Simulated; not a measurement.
# ZrSnTe: lattice vibrations and screening, part 2 of 2

This session takes ZrSnTe and sets out to relax to small forces and stress, compute the phonons at Γ and, if it has a gap, its response to an electric field and read the electric field gradients at the nuclei.

DFT PBE, scalar-relativistic, plane waves, PAW. Earlier steps stand in the parts before.

### Step 3. Phonons at the zone centre

File input.yaml:

```yaml
crystal:
  lattice:
    - [4.1054442694, 0.0, 0.0]
    - [0.0, 4.1054442694, 0.0]
    - [0.0, 0.0, 8.800922899]
  atoms:
    - { symbol: Zr, position: [0.5, 0.0, 0.264437276] }
    - { symbol: Zr, position: [0.0, 0.5, 0.735562724] }
    - { symbol: Sn, position: [0.0, 0.0, 0.0] }
    - { symbol: Sn, position: [0.5, 0.5, 0.0] }
    - { symbol: Te, position: [0.5, 0.0, 0.619100544] }
    - { symbol: Te, position: [0.0, 0.5, 0.380899456] }
basis:
  ecutwfc: 420
kpoints:
  mp_grid: { grid: [10, 10, 4] }
hamiltonian:
  xc: pbe
scf:
  occupations: { method: fermi_dirac, width: 0.15 }
output:
  eigenvalues: true
phonons:
  method: dfpt
  eigenvectors: true
```

Started as:

```
> dft run input.yaml --threads 2 --pin off --max-ram 5120MiB --backend cpu --events-out ev --progress --plain --runs-dir out
```

What it wrote:

```text
Warning: RAYON_NUM_THREADS=2 ignored (pool sized by the plan → 2); use --threads N
band count auto-derived: 52 (N_el = 84.0; filled up to band 42; 51 by the electrons, moments and atoms)
zone centre: on kpoints.mp_grid the ground state, and the responses unless they are solved on pairs of k-points, stand on 108 of the mesh's 400 k-points, reduced under 4 symmetry operations, with k and −k counted as one. Each operation leaves every solved displacement unchanged or reverses it
Engine: dft, x86_64-unknown-linux-gnu
Pseudopotentials: kind: paw
Pseudopotential: Zr, paw, valence charge 12, recommended cutoff 420 eV (normal), Zr.paw
Pseudopotential: Sn, paw, valence charge 14, recommended cutoff 420 eV (normal), Sn.paw
Pseudopotential: Te, paw, valence charge 16, recommended cutoff 420 eV (normal), Te.paw
Functional definition: PBE
  parameter kappa = 0.804
  parameter beta = 0.06672455060314922
  exchange = pbe_x(kappa = kappa, mu = beta*pi^2/3)
  correlation = pbe_c(beta = beta)
Crystal: 6 atoms, lattice volume = 148.337 Å³
Basis set: ecut = 420 eV, 2917 PW (Γ), exchange–correlation on 60×60×120 points (8 copies of the dense FFT grid, shifted against one another)
Bands: 52, of which v1, the nominal top of the filled ones, is band 42 counted from 1 (41 counted from 0)
Symmetry: 16 space group operations
k-points: 108 of 400 (irreducible under 4 space group operations, time reversal used)
Non-local potential: Zr, projectors of the file, l = 0: 3, l = 1: 2, l = 2: 2, l = 3: 2
Non-local potential: Sn, projectors of the file, l = 0: 2, l = 1: 2, l = 2: 2, l = 3: 2
Non-local potential: Te, projectors of the file, l = 0: 2, l = 1: 2, l = 2: 2, l = 3: 2
PAW form: soft (Blöchl's): semilocal exchange-correlation on the pseudo side does not see the compensation charge
PAW one-centre angular grid: Zr, 590 points (default); XC on 64 Gauss nodes
PAW one-centre angular grid: Sn, 590 points (default); XC on 64 Gauss nodes
PAW one-centre angular grid: Te, 590 points (default); XC on 64 Gauss nodes
Initial density: superposition of atomic densities (neutral atoms: chi_scale 0, normalization atom), corrected by the library's trained network
Initial wavefunctions: pseudopotential atomic-orbital guess
Functional: x = pbe(κ = 0.804, μ = 0.2195149727645171), c = pbe(β = 0.06672455060314922)
SCF iter   1: F=—  HF=-34380.171009 eV  |F-HF|=—  |Δ(HF+E_count)|=         —  Δρ=3.09e-3  dr2=3.49e-2  ethr=1.77e-3  ⟨swp⟩=7.5  Hψ=23788  notcnv=0
preconditioner: auto → Kerker (q_TF=auto, 2.482 Å⁻¹)  [metal: Δε(μ)=0.018 eV  Ē_g=6.876 eV  σ=0.150 eV  W_gap=0.03  n_scr=38 (ndim 8)  ℏωp=16.1 eV  f_vac=0.000  D(μ)=1.76/eV (n_scr^D=4)]
SCF iter   2: F=—  HF=-34380.171744 eV  |F-HF|=—  |Δ(HF+E_count)|=   7.36e-4  Δρ=1.90e-3  dr2=1.76e-2  ethr=4.15e-5  ⟨swp⟩=1.5  Hψ=6648  notcnv=0
SCF iter   3: F=—  HF=-34380.171410 eV  |F-HF|=—  |Δ(HF+E_count)|=   3.35e-4  Δρ=3.56e-4  dr2=1.04e-3  ethr=2.10e-5  ⟨swp⟩=2.0  Hψ=6270  notcnv=0
SCF iter   4: F=—  HF=-34380.171287 eV  |F-HF|=—  |Δ(HF+E_count)|=   1.22e-4  Δρ=1.30e-4  dr2=1.74e-4  ethr=1.23e-6  ⟨swp⟩=2.0  Hψ=6455  notcnv=0
SCF iter   5: F=—  HF=-34380.171260 eV  |F-HF|=—  |Δ(HF+E_count)|=   2.72e-5  Δρ=5.16e-5  dr2=1.35e-5  ethr=2.07e-7  ⟨swp⟩=2.0  Hψ=6748  notcnv=0
SCF iter   6: F=—  HF=-34380.171262 eV  |F-HF|=—  |Δ(HF+E_count)|=   1.57e-6  Δρ=1.84e-5  dr2=8.52e-7  ethr=1.60e-8  ⟨swp⟩=2.0  Hψ=7191  notcnv=0
SCF iter   7: F=—  HF=-34380.171262 eV  |F-HF|=—  |Δ(HF+E_count)|=   1.36e-7  Δρ=5.22e-6  dr2=6.10e-8  ethr=1.01e-9  ⟨swp⟩=2.0  Hψ=7244  notcnv=0
SCF iter   8: F=—  HF=-34380.171262 eV  |F-HF|=—  |Δ(HF+E_count)|=   1.42e-8  Δρ=1.61e-6  dr2=6.99e-9  ethr=7.26e-11  ⟨swp⟩=2.1  Hψ=8465  notcnv=0
SCF iter   9: F=—  HF=-34380.171262 eV  |F-HF|=—  |Δ(HF+E_count)|=  8.29e-10  Δρ=4.78e-7  dr2=4.17e-10  ethr=8.32e-12  ⟨swp⟩=2.0  Hψ=8331  notcnv=0
SCF iter  10: F=—  HF=-34380.171262 eV  |F-HF|=—  |Δ(HF+E_count)|=  8.73e-11  Δρ=1.32e-7  dr2=3.18e-11  ethr=1.00e-12  ⟨swp⟩=2.0  Hψ=7992  notcnv=0
SCF iter  11: F=-34380.171262 eV  HF=-34380.171262 eV  |F-HF|=7.28e-12  |Δ(HF+E_count)|=  7.28e-12  Δρ=3.80e-8  dr2=2.95e-12  ethr=1.00e-12  ⟨swp⟩=6.3  Hψ=24448  notcnv=0
SCF 1 converged in 11 iterations: F = -34380.171262 eV  dr2 = 2.95e-12
DFPT response loops at Γ: preconditioner auto → Kerker (q_TF=auto, 2.482 Å⁻¹) (partly filled bands, converged f_vac=0.000); β = 1.00, the filter's whole step (`scf.mixing.beta` (0.50) is not read by the response loops under this deck's `scf.mixing.preconditioner`; to damp them name `kerker` or `kerker_dos`, under which they read `scf.mixing.beta`, and type it under 1.00, their step now; both keys bind the ground state too); Broyden in place of MSR1
SCF converged after 11 iterations
Free energy (F): -34380.171262 eV
Harris-Foulkes:  -34380.171262 eV  (|F-HF|=7.28e-12)
Internal energy: -34380.038614 eV  (E = F + TS)
E sigma→0 (E₀):  -34380.104938 eV
Entropy (-TS):   -0.132647 eV (-22.108 meV/atom)
Fermi energy:    13.240110 eV
--- Per-component energies (eV) ---
  E_band       = -730.891409
  E_kinetic    = 1403.021389
  E_local      = -4871.529167  (includes V_loc(G=0)·N_el)
  E_nonlocal   = -523.551695
  E_hartree    = 2843.102854
  E_xc         = -1338.181502
  E_vxc        = -784.680900  (∫ρ·V_xc dr)
  E_paw        = -23511.066013  (= ΣΔE_a)
  E_vpaw       = -1640.356352  (= ΣTr[D̂ρ^β])
  E_aug_tail   = -0.000291  (compensation charges beyond the density's cutoff)
  E_ewald      = -8381.834190
  E_smearing   = -0.132647  (= −TS)
  E_closure    = 0.000000  (closes the sum)
  Σ components = -34380.171262   (vs F -34380.171262, Δ=0.00e0)
--- Band table (eV; the first three rows and the last of 108) ---
  k-point 0: bands = ["-36.5579", "-36.5577", "-24.0199", "-24.0107", "-24.0087", "-24.0036", "-24.0001", "-24.0001", "-23.9970", "-23.9908", "-23.9908", "-23.9908", "-14.5912", "-14.5912", "-14.5906", "-14.5906", "-14.5387", "-14.5243", "-8.6615", "-8.4492", "-8.2963", "-8.2322", "-8.2322", "-8.0531", "-8.0531", "-8.0480", "-7.9818", "-7.8515", "0.2942", "1.9295", "2.6447", "8.7452", "8.7750", "9.9214", "10.0362", "10.0362", "10.7872", "10.7872", "11.4837", "12.1332", "12.1332", "12.8096", "13.3148", "13.4332", "13.8669", "13.9489", "14.0745", "14.0745", "15.6644", "16.3393", "16.3393", "16.7673"]
  k-point 1: bands = ["-36.5579", "-36.5577", "-24.0199", "-24.0107", "-24.0087", "-24.0036", "-24.0001", "-24.0001", "-23.9969", "-23.9908", "-23.9908", "-23.9908", "-14.5919", "-14.5919", "-14.5899", "-14.5899", "-14.5374", "-14.5256", "-8.6615", "-8.4492", "-8.2963", "-8.2322", "-8.2322", "-8.0531", "-8.0531", "-8.0480", "-7.9818", "-7.8515", "0.3327", "1.7520", "2.8063", "8.1070", "9.7175", "9.9413", "10.0418", "10.0418", "10.7614", "10.7614", "11.3863", "12.1403", "12.1483", "12.1483", "13.5047", "13.6004", "13.8688", "13.9469", "14.1972", "14.1972", "15.5790", "16.1032", "16.1032", "16.7405"]
  k-point 2: bands = ["-36.5578", "-36.5578", "-24.0199", "-24.0107", "-24.0087", "-24.0036", "-24.0001", "-24.0001", "-23.9969", "-23.9908", "-23.9908", "-23.9908", "-14.5923", "-14.5923", "-14.5896", "-14.5896", "-14.5356", "-14.5273", "-8.6615", "-8.4492", "-8.2963", "-8.2322", "-8.2322", "-8.0531", "-8.0531", "-8.0480", "-7.9818", "-7.8515", "0.3759", "1.6080", "2.9305", "7.8674", "9.9625", "10.0476", "10.0476", "10.7360", "10.7360", "10.8560", "10.9406", "11.2974", "12.1628", "12.1628", "13.7019", "13.8283", "13.8707", "13.9447", "14.3469", "14.3469", "15.4108", "15.8532", "15.8532", "16.7200"]
  k-point 107: bands = ["-36.5543", "-36.5543", "-24.0166", "-24.0166", "-24.0020", "-24.0020", "-24.0017", "-24.0017", "-23.9921", "-23.9921", "-23.9904", "-23.9904", "-14.6313", "-14.6313", "-14.6310", "-14.6310", "-14.5215", "-14.5215", "-8.4453", "-8.4453", "-8.2569", "-8.2569", "-8.2141", "-8.2141", "-8.0360", "-8.0360", "-7.9638", "-7.9638", "1.8619", "1.8619", "6.2047", "6.2047", "7.8609", "7.8609", "7.9083", "7.9083", "10.3331", "10.3331", "10.4049", "10.4049", "11.1979", "11.1979", "14.4746", "14.4746", "15.0187", "15.0187", "15.1372", "15.1372", "15.5416", "15.5416", "16.5496", "16.5496"]
--- Phonons (Γ-DFPT): 6 representative perturbations + reference, on 108 of 400 k-points (Σ response iterations 18) ---
  k mesh reduced under 4 symmetry operations, with k and −k counted as one. Each operation leaves every solved displacement unchanged or reverses it
  ASR residual: 1.133e-3 → 0.000e0 eV/Å²; symmetrization residual: 2.972e-5 eV/Å²
  ASR residual per site (eV/Å²): 1.13e-3 1.13e-3 9.75e-5 9.75e-5 7.92e-5 7.92e-5
  Γ frequencies (cm⁻¹): 0.00 0.00 0.00 75.41 75.41 89.49 89.49 100.67 127.69 129.81 147.03 147.03 147.30 147.30 181.67 187.40 187.40 203.26
  non-analytic LO–TO correction: not included (Born effective charges unavailable; polar crystals: no LO–TO splitting at Γ)
```

It took 9.6 min on 2 threads of an x86-64 CPU, shared host; peak memory 2.9 GiB.

The optical modes at Γ, the three translations left out (i: imaginary):

```csv
cm⁻¹,THz,modes
75,2.26,2
89,2.68,2
101,3.02,1
128,3.83,1
130,3.89,1
147,4.41,2
147,4.42,2
182,5.45,1
187,5.62,2
203,6.09,1
```

Displacements in the lowest optical mode (75 cm⁻¹), eigenvector over the root of the mass, scaled so that the longest move is 1. It is one member of a degenerate level, so its direction within the level is arbitrary.

```csv
atom,x,y,z
Zr1,0.00,-0.19,0.00
Zr2,0.00,-0.19,0.00
Sn3,0.01,1.00,0.00
Sn4,0.01,1.00,0.00
Te5,-0.01,-0.80,0.00
Te6,-0.01,-0.80,0.00
```

Displacements in the highest mode (203 cm⁻¹), eigenvector over the root of the mass, scaled so that the longest move is 1.

```csv
atom,x,y,z
Zr1,0.00,0.00,-1.00
Zr2,0.00,0.00,-1.00
Sn3,0.00,0.00,0.45
Sn4,0.00,0.00,0.45
Te5,0.00,0.00,0.29
Te6,0.00,0.00,0.29
```

### Step 4. Field gradients

Edit input.yaml of step 3 so:

```diff
@@ -21,5 +21,11 @@
 output:
+  forces: true
+  stress: true
   eigenvalues: true
-phonons:
-  method: dfpt
-  eigenvectors: true
+  efg: {}
+checkpoint:
+  read: start.run
+  write: ck
+  compress: false
+  write_wavefunctions: false
+  write_every: 100000
```

Started as:

```
> dft run input.yaml --threads 2 --pin off --max-ram 5120MiB --backend cpu --events-out ev --progress --plain --runs-dir out
```

What it wrote:

```text
Warning: RAYON_NUM_THREADS=2 ignored (pool sized by the plan → 2); use --threads N
band count auto-derived: 52 (N_el = 84.0; filled up to band 42; 51 by the electrons, moments and atoms)
Zr, Sn, Te: output.efg is read without spin–orbit coupling, which moves field gradients at and beside such atoms by some per cent and up to a factor of two; PAW files take it under magnetization.noncollinear and magnetization.spin_orbit
Engine: dft, x86_64-unknown-linux-gnu
Pseudopotentials: kind: paw
Pseudopotential: Zr, paw, valence charge 12, recommended cutoff 420 eV (normal), Zr.paw
Pseudopotential: Sn, paw, valence charge 14, recommended cutoff 420 eV (normal), Sn.paw
Pseudopotential: Te, paw, valence charge 16, recommended cutoff 420 eV (normal), Te.paw
Functional definition: PBE
  parameter kappa = 0.804
  parameter beta = 0.06672455060314922
  exchange = pbe_x(kappa = kappa, mu = beta*pi^2/3)
  correlation = pbe_c(beta = beta)
Crystal: 6 atoms, lattice volume = 148.337 Å³
Basis set: ecut = 420 eV, 2917 PW (Γ), exchange–correlation on 60×60×120 points (8 copies of the dense FFT grid, shifted against one another)
Bands: 52, of which v1, the nominal top of the filled ones, is band 42 counted from 1 (41 counted from 0)
Symmetry: 16 space group operations
Space group: P4/nmm (ITA 129), of the structure as read, at distance tolerance 5.3e-5 Å
k-points: 63 of 400
Non-local potential: Zr, projectors of the file, l = 0: 3, l = 1: 2, l = 2: 2, l = 3: 2
Non-local potential: Sn, projectors of the file, l = 0: 2, l = 1: 2, l = 2: 2, l = 3: 2
Non-local potential: Te, projectors of the file, l = 0: 2, l = 1: 2, l = 2: 2, l = 3: 2
PAW form: soft (Blöchl's): semilocal exchange-correlation on the pseudo side does not see the compensation charge
PAW one-centre angular grid: Zr, 590 points (default); XC on 64 Gauss nodes
PAW one-centre angular grid: Sn, 590 points (default); XC on 64 Gauss nodes
PAW one-centre angular grid: Te, 590 points (default); XC on 64 Gauss nodes
Initial density: read from a saved state, or passed on in memory by an earlier SCF of this step, an earlier step, the calling program or the single point that the run made first
Initial wavefunctions: pseudopotential atomic-orbital guess
Functional: x = pbe(κ = 0.804, μ = 0.2195149727645171), c = pbe(β = 0.06672455060314922)
iter 1 solved again at ethr=5.49e-8 eV; its pass at ethr=3.10e-3 eV (dr2=4.61e-5 eV) is discarded
SCF iter   1: F=—  HF=-34380.171262 eV  |F-HF|=—  |Δ(HF+E_count)|=         —  Δρ=2.18e-7  dr2=1.17e-10  ethr=5.49e-8  ⟨swp⟩=4.0  Hψ=24011  notcnv=0
eigensolver tolerance schedule: the retry pair's looser diagonalisation over-reported the residual by 394848.50 of it (diagonalisation noise at an unbounded share of the residual, at the tolerance the schedule requests for it); recorded, not acted on — ethr = c·dr2/N_el stays at c = 1.0e-1
preconditioner: auto → Kerker (q_TF=auto, 2.482 Å⁻¹)  [metal: Δε(μ)=0.012 eV  Ē_g=6.890 eV  σ=0.150 eV  W_gap=0.02  n_scr=38 (ndim 8)  ℏωp=16.1 eV  f_vac=0.000  D(μ)=1.71/eV (n_scr^D=4)]
iter 2 did not close the SCF: its close was put off for the readings that it lacked (scf_convergence_deferred on its scf_iter line)
SCF iter   2: F=-34380.171262 eV  HF=-34380.171262 eV  |F-HF|=1.46e-11  |Δ(HF+E_count)|=   1.49e-8  Δρ=8.74e-8  dr2=1.44e-11  ethr=1.00e-12  ⟨swp⟩=4.1  Hψ=9181  notcnv=0
iter 3 did not close the SCF: its close was put off for the readings that it lacked (scf_convergence_deferred on its scf_iter line)
SCF iter   3: F=-34380.171262 eV  HF=-34380.171262 eV  |F-HF|=7.28e-12  |Δ(HF+E_count)|=  1.46e-11  Δρ=6.09e-8  dr2=7.69e-12  ethr=1.00e-12  ⟨swp⟩=1.0  Hψ=3276  notcnv=0
iter 4 did not close the SCF: its close was put off for the readings that it lacked (scf_convergence_deferred on its scf_iter line)
SCF iter   4: F=-34380.171262 eV  HF=-34380.171262 eV  |F-HF|=1.46e-11  |Δ(HF+E_count)|=  2.18e-11  Δρ=3.49e-8  dr2=2.90e-12  ethr=1.00e-12  ⟨swp⟩=1.0  Hψ=3276  notcnv=0
iter 5 did not close the SCF: its close was put off for the readings that it lacked (scf_convergence_deferred on its scf_iter line)
SCF iter   5: F=-34380.171262 eV  HF=-34380.171262 eV  |F-HF|=7.28e-12  |Δ(HF+E_count)|=  7.28e-12  Δρ=2.64e-8  dr2=1.71e-12  ethr=1.00e-12  ⟨swp⟩=1.0  Hψ=3276  notcnv=0
SCF iter   6: F=-34380.171262 eV  HF=-34380.171262 eV  |F-HF|=0.00e0  |Δ(HF+E_count)|=  7.28e-12  Δρ=2.08e-8  dr2=1.07e-12  ethr=1.00e-12  ⟨swp⟩=2.1  Hψ=7725  notcnv=0
SCF 1 converged in 6 iterations: F = -34380.171262 eV  dr2 = 1.07e-12
SCF converged after 6 iterations
Free energy (F): -34380.171262 eV
Harris-Foulkes:  -34380.171262 eV  (|F-HF|=0.00e0)
Internal energy: -34380.038614 eV  (E = F + TS)
E sigma→0 (E₀):  -34380.104938 eV
Entropy (-TS):   -0.132647 eV (-22.108 meV/atom)
Fermi energy:    13.240110 eV
--- Per-component energies (eV) ---
  E_band       = -730.891347
  E_kinetic    = 1403.021398
  E_local      = -4871.529135  (includes V_loc(G=0)·N_el)
  E_nonlocal   = -523.551697
  E_hartree    = 2843.102811
  E_xc         = -1338.181502
  E_vxc        = -784.680901  (∫ρ·V_xc dr)
  E_paw        = -23511.066009  (= ΣΔE_a)
  E_vpaw       = -1640.356349  (= ΣTr[D̂ρ^β])
  E_aug_tail   = -0.000291  (compensation charges beyond the density's cutoff)
  E_ewald      = -8381.834190
  E_smearing   = -0.132647  (= −TS)
  E_closure    = 0.000000  (closes the sum)
  Σ components = -34380.171262   (vs F -34380.171262, Δ=0.00e0)
--- Forces (eV/Å), atoms counted from 1 ---
  atom   1  Zr     0.00000000     0.00000000    -0.00096718
  atom   2  Zr     0.00000000     0.00000000     0.00096718
  atom   3  Sn     0.00000000     0.00000000     0.00000000
  atom   4  Sn     0.00000000     0.00000000    -0.00000000
  atom   5  Te     0.00000000     0.00000000    -0.00089530
  atom   6  Te     0.00000000     0.00000000     0.00089530
  max |Σ_I F_I| component: 2.17e-19 eV/Å
--- Stress (GPa, compression-positive) ---
        0.004213       0.000000       0.000000
        0.000000       0.004213       0.000000
        0.000000       0.000000       0.002386
  P = ⅓ Tr σ = 0.0036 GPa (0.036 kbar)
--- PAW observables at the nuclei: V_zz in 10²¹ V/m², potentials from the cell's mean, atoms counted from 1 ---
  atom   1  Zr V_zz =    -6.043754   η = 0.0000   by run symmetry: allowed
            electrostatic potential = -5926.874858 V   contact ρ = none
  atom   2  Zr V_zz =    -6.043754   η = 0.0000   by run symmetry: allowed
            electrostatic potential = -5926.874858 V   contact ρ = none
  atom   3  Sn V_zz =   -18.236868   η = 0.0000   by run symmetry: allowed
            electrostatic potential = -8176.768408 V   contact ρ = none
  atom   4  Sn V_zz =   -18.236868   η = 0.0000   by run symmetry: allowed
            electrostatic potential = -8176.768408 V   contact ρ = none
  atom   5  Te V_zz =    -3.459706   η = 0.0000   by run symmetry: allowed
            electrostatic potential = -8652.203762 V   contact ρ = none
  atom   6  Te V_zz =    -3.459706   η = 0.0000   by run symmetry: allowed
            electrostatic potential = -8652.203762 V   contact ρ = none
--- Band table (eV; the first three rows and the last of 63) ---
  k-point 0: bands = ["-36.5579", "-36.5577", "-24.0199", "-24.0107", "-24.0087", "-24.0036", "-24.0001", "-24.0001", "-23.9969", "-23.9908", "-23.9908", "-23.9908", "-14.5912", "-14.5912", "-14.5906", "-14.5906", "-14.5387", "-14.5243", "-8.6615", "-8.4492", "-8.2963", "-8.2322", "-8.2322", "-8.0531", "-8.0531", "-8.0480", "-7.9817", "-7.8515", "0.2942", "1.9295", "2.6447", "8.7452", "8.7750", "9.9214", "10.0362", "10.0362", "10.7872", "10.7872", "11.4837", "12.1332", "12.1332", "12.8096", "13.3148", "13.4332", "13.8669", "13.9489", "14.0745", "14.0745", "15.6644", "16.3393", "16.3393", "16.7673"]
  k-point 1: bands = ["-36.5579", "-36.5577", "-24.0199", "-24.0107", "-24.0087", "-24.0036", "-24.0001", "-24.0001", "-23.9969", "-23.9908", "-23.9908", "-23.9908", "-14.5919", "-14.5919", "-14.5899", "-14.5899", "-14.5374", "-14.5256", "-8.6615", "-8.4492", "-8.2963", "-8.2322", "-8.2322", "-8.0531", "-8.0531", "-8.0480", "-7.9818", "-7.8515", "0.3327", "1.7520", "2.8063", "8.1070", "9.7175", "9.9413", "10.0418", "10.0418", "10.7614", "10.7614", "11.3863", "12.1403", "12.1483", "12.1483", "13.5047", "13.6004", "13.8688", "13.9469", "14.1972", "14.1972", "15.5790", "16.1032", "16.1032", "16.7405"]
  k-point 2: bands = ["-36.5578", "-36.5578", "-24.0199", "-24.0107", "-24.0087", "-24.0036", "-24.0001", "-24.0001", "-23.9969", "-23.9908", "-23.9908", "-23.9908", "-14.5923", "-14.5923", "-14.5896", "-14.5896", "-14.5356", "-14.5273", "-8.6615", "-8.4492", "-8.2963", "-8.2322", "-8.2322", "-8.0531", "-8.0531", "-8.0480", "-7.9818", "-7.8515", "0.3759", "1.6080", "2.9305", "7.8674", "9.9625", "10.0476", "10.0476", "10.7360", "10.7360", "10.8560", "10.9406", "11.2974", "12.1628", "12.1628", "13.7019", "13.8283", "13.8707", "13.9447", "14.3469", "14.3469", "15.4108", "15.8532", "15.8532", "16.7200"]
  k-point 62: bands = ["-36.5543", "-36.5543", "-24.0166", "-24.0166", "-24.0020", "-24.0020", "-24.0017", "-24.0017", "-23.9921", "-23.9921", "-23.9904", "-23.9904", "-14.6313", "-14.6313", "-14.6310", "-14.6310", "-14.5215", "-14.5215", "-8.4453", "-8.4453", "-8.2569", "-8.2569", "-8.2141", "-8.2141", "-8.0360", "-8.0360", "-7.9638", "-7.9638", "1.8619", "1.8619", "6.2047", "6.2047", "7.8609", "7.8609", "7.9083", "7.9083", "10.3331", "10.3331", "10.4049", "10.4049", "11.1979", "11.1979", "14.4746", "14.4746", "15.0187", "15.0187", "15.1372", "15.1372", "15.5416", "15.5416", "16.5496", "16.5496"]
```

Wall time 33 s (2 threads of an x86-64 CPU, shared host); peak memory 0.73 GiB.

One row a distinct site:

```csv
atom,V_zz (10²¹ V/m²),η
Zr1,-6.04,0.00
Sn3,-18.24,0.00
Te5,-3.46,0.00
```

### Step 5. Outcome

What follows sums up all 2 parts.

```
             quantity                   value
   optical modes at Γ          75 to 203 cm⁻¹
largest V_zz, in size  18.24 ×10²¹ V/m² at Sn
```

No zone-centre mode is imaginary. That tests stability at Γ alone. Sn3 feels the strongest gradient, -18.24 ×10²¹ V/m². η is zero at all sites: each lies on an axis of threefold or higher symmetry, or has no gradient. Spin-orbit coupling is left out, which matters for gradients at heavy nuclei. In a metal such response values depend on mesh and smearing, which were not converged here.
